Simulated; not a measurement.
# V (Im-3m): equation of state with a fit from a Python script

Where is the equilibrium volume of V (Im-3m), and how stiff is it? The task is an equation of state with a fit, for V (Im-3m).

Computed with an electronic-structure code, driven from Python. Level of theory: DFT r2SCAN, plane waves, PAW.

## Step 1: Starting point

It takes space group Im-3m (No. 229, cubic). Conventional cell: a = 3.029 Å, b = 3.029 Å, c = 3.029 Å, α = 90.00°, β = 90.00°, γ = 90.00°. V (site symmetry m-3m) has 8 V at 2.62 Å as nearest neighbours.

The script holds or builds the structure itself.

## Step 2: The script

eos.py

```python
"""Equation of state of V."""

import dft as az
import numpy as np
from pymatgen.analysis.eos import EOS

VECTORS = np.array([
    [-1.5144, 1.5144, 1.5144],
    [1.5144, -1.5144, 1.5144],
    [1.5144, 1.5144, -1.5144],
])
SITES = [
    ("V", (0.0, 0.0, 0.0), 1.5),
]


def crystal_on(cell):
    crystal = az.Crystal(lattice=az.Lattice.of(cell))
    for symbol, position, moment in SITES:
        crystal = crystal.atom(symbol, position, moment=moment or None)
    return crystal


def main() -> None:
    # uniform scaling of the cell
    volumes, energies, pressures = [], [], []
    for scale in np.linspace(0.92, 1.08, 7):
        cell = VECTORS * scale ** (1 / 3)
        model = (
            crystal_on(cell).calculation()
            .scf(tolerance=1e-07)
            .occupations(az.OccupationsMethod.FERMI_DIRAC, width=0.2)
            .mixing("broyden", preconditioner="kerker_dos")
            .functional("r2SCAN")
            .spin("collinear")
            .basis(600)
            .kpoints(11, 11, 11)
            .stress()
        )
        data = model.run(threads=1, backend="cpu").report
        volumes.append(abs(np.linalg.det(cell)) / len(SITES))
        energies.append(data["free_energy_ev"] / len(SITES))
        pressures.append(np.trace(data["stress_gpa"]) / 3)
        print(f"V = {volumes[-1]:8.4f} A^3/atom  F = {energies[-1]:.5f} eV/atom  P = {pressures[-1]:8.3f} GPa")

    for form in ["murnaghan", "vinet"]:
        fit = EOS(eos_name=form).fit(volumes, energies)
        print(f"{form:18s} V0 {fit.v0:8.4f} A^3/atom  B0 {fit.b0_GPa:7.1f} GPa  B1 {fit.b1:5.2f}")


if __name__ == "__main__":
    main()
```

## Step 3: The calls as engine input

The engine receives this input (first run):

```yaml
crystal:
  lattice:
    - [-1.4728885184258356, 1.4728885184258356, 1.4728885184258356]
    - [1.4728885184258356, -1.4728885184258356, 1.4728885184258356]
    - [1.4728885184258356, 1.4728885184258356, -1.4728885184258356]
  atoms:
    - { symbol: V, position: [0.0, 0.0, 0.0], spin: 1.5 }
basis:
  ecutwfc: 600.0
kpoints:
  mp_grid:
    grid: [11, 11, 11]
hamiltonian:
  xc: r2scan
magnetization:
  spin_polarized: true
scf:
  convergence:
    dr2_threshold: 1.0e-07
  mixing:
    algorithm: broyden
    preconditioner: kerker_dos
  occupations:
    method: fermi_dirac
    width: 0.2
output:
  stress: true
```

## Step 4: Running it

Started as:

```
python eos.py
```

The program printed:

```text
DeckWarning: output.stress: scf.convergence.dr2_threshold = 1e-7 eV (the SCF's general default) is looser than the 1e-10 eV advised for a printed stress (1e-10 eV for each atom of the cell: 1). What an SCF threshold leaves in a stress goes as its square root, and in the free energy as the threshold itself, and one threshold admits the most on a small cell: of the crystals measured, under no [...]
RunWarning: the starting moments were not kept: the SCF closed with an absolute magnetisation of 2.2e-6 μB, where they sum to 1.5 μB in size (1 site). That is at most 0.1 of that sum. Measured as dr2_m measures the in/out step, that magnetisation stands 3.6e-12 eV from none, at or under the dr2_threshold of 1.0e-7 eV: it is no larger than a step whose dr2_m would equal this threshold. The system [...]
V =  12.7811 A^3/atom  F = -2917.15321 eV/atom  P =    8.871 GPa
V =  13.1516 A^3/atom  F = -2917.16663 eV/atom  P =    2.869 GPa
V =  13.5221 A^3/atom  F = -2917.16706 eV/atom  P =   -2.377 GPa
V =  13.8925 A^3/atom  F = -2917.15614 eV/atom  P =   -6.965 GPa
V =  14.2630 A^3/atom  F = -2917.13530 eV/atom  P =  -10.976 GPa
V =  14.6335 A^3/atom  F = -2917.10577 eV/atom  P =  -14.482 GPa
V =  15.0039 A^3/atom  F = -2917.06866 eV/atom  P =  -17.543 GPa
murnaghan          V0  13.3472 A^3/atom  B0   188.2 GPa  B1  4.01
vinet              V0  13.3481 A^3/atom  B0   188.1 GPa  B1  3.82
```

(Warnings from the package without file and line, shortened, repeats left out.)

It took 56 s on 1 thread, shared host.

## Step 5: Inputs of later runs

The engine's inputs for some of the other runs:

Run 5, against run 1:

```diff
@@ -3,3 +3,3 @@
-    - [-1.4728885184258356, 1.4728885184258356, 1.4728885184258356]
-    - [1.4728885184258356, -1.4728885184258356, 1.4728885184258356]
-    - [1.4728885184258356, 1.4728885184258356, -1.4728885184258356]
+    - [-1.5277434188122625, 1.5277434188122625, 1.5277434188122625]
+    - [1.5277434188122625, -1.5277434188122625, 1.5277434188122625]
+    - [1.5277434188122625, 1.5277434188122625, -1.5277434188122625]
```

Run 6, against run 1:

```diff
@@ -3,3 +3,3 @@
-    - [-1.4728885184258356, 1.4728885184258356, 1.4728885184258356]
-    - [1.4728885184258356, -1.4728885184258356, 1.4728885184258356]
-    - [1.4728885184258356, 1.4728885184258356, -1.4728885184258356]
+    - [-1.5408577376745836, 1.5408577376745836, 1.5408577376745836]
+    - [1.5408577376745836, -1.5408577376745836, 1.5408577376745836]
+    - [1.5408577376745836, 1.5408577376745836, -1.5408577376745836]
```

Run 7, against run 1:

```diff
@@ -3,3 +3,3 @@
-    - [-1.4728885184258356, 1.4728885184258356, 1.4728885184258356]
-    - [1.4728885184258356, -1.4728885184258356, 1.4728885184258356]
-    - [1.4728885184258356, 1.4728885184258356, -1.4728885184258356]
+    - [-1.5537525441883138, 1.5537525441883138, 1.5537525441883138]
+    - [1.5537525441883138, -1.5537525441883138, 1.5537525441883138]
+    - [1.5537525441883138, 1.5537525441883138, -1.5537525441883138]
```

Lines on the test bed's own set-up are left out of the output.

## Step 6: Run by run

One row for each of the 7 runs:

| run | volume (Å³/atom) | energy from run 3 (meV/atom) | pressure (GPa) | SCF cycles | CPU time (s) |
| --- | --- | --- | --- | --- | --- |
| 1 | 12.781 | 13.85 | 8.87 | 23 | 6.1 |
| 2 | 13.152 | 0.43 | 2.87 | 23 | 6.7 |
| 3 | 13.522 | 0.00 | -2.38 | 23 | 8.9 |
| 4 | 13.893 | 10.92 | -6.96 | 23 | 6.5 |
| 5 | 14.263 | 31.76 | -10.98 | 25 | 6.9 |
| 6 | 14.633 | 61.29 | -14.48 | 27 | 7.9 |
| 7 | 15.004 | 98.40 | -17.54 | 31 | 9.9 |

Energies are free energies F = E - TS of the smeared occupations. 

## Step 7: What came out

| quantity | value |
| --- | --- |
| runs compared | 7 |
| range of energy | 98.40 meV/atom |
| lowest point, volume (Å³/atom) | 13.522 |
| equilibrium volume (fit) | 13.35 Å³/atom |
| bulk modulus (fit) | 188 GPa |

What this shows: A third-order Birch-Murnaghan fit through the 7 points (the script's own form differs a little) has its minimum at 13.35 Å³ an atom, 3.9 % below the typed cell, with a bulk modulus of 188 GPa and dB/dP = 3.9. From that minimum the energy rises by 15.2 meV an atom on the compressed side and 99.7 meV on the expanded side. What to keep in mind:
- The SCF didn't keep the moments it started from (some shrank, vanished or turned); what is printed is the state reached.
- The smearing is wide enough that free energy and stress hold a thermal part of the electrons.
- Pressure is positive in compression.
- r2SCAN tends to overestimate the moments of itinerant magnets.
- At these settings the cell as given stands under about -7 GPa, so it isn't at this functional's equilibrium volume. 
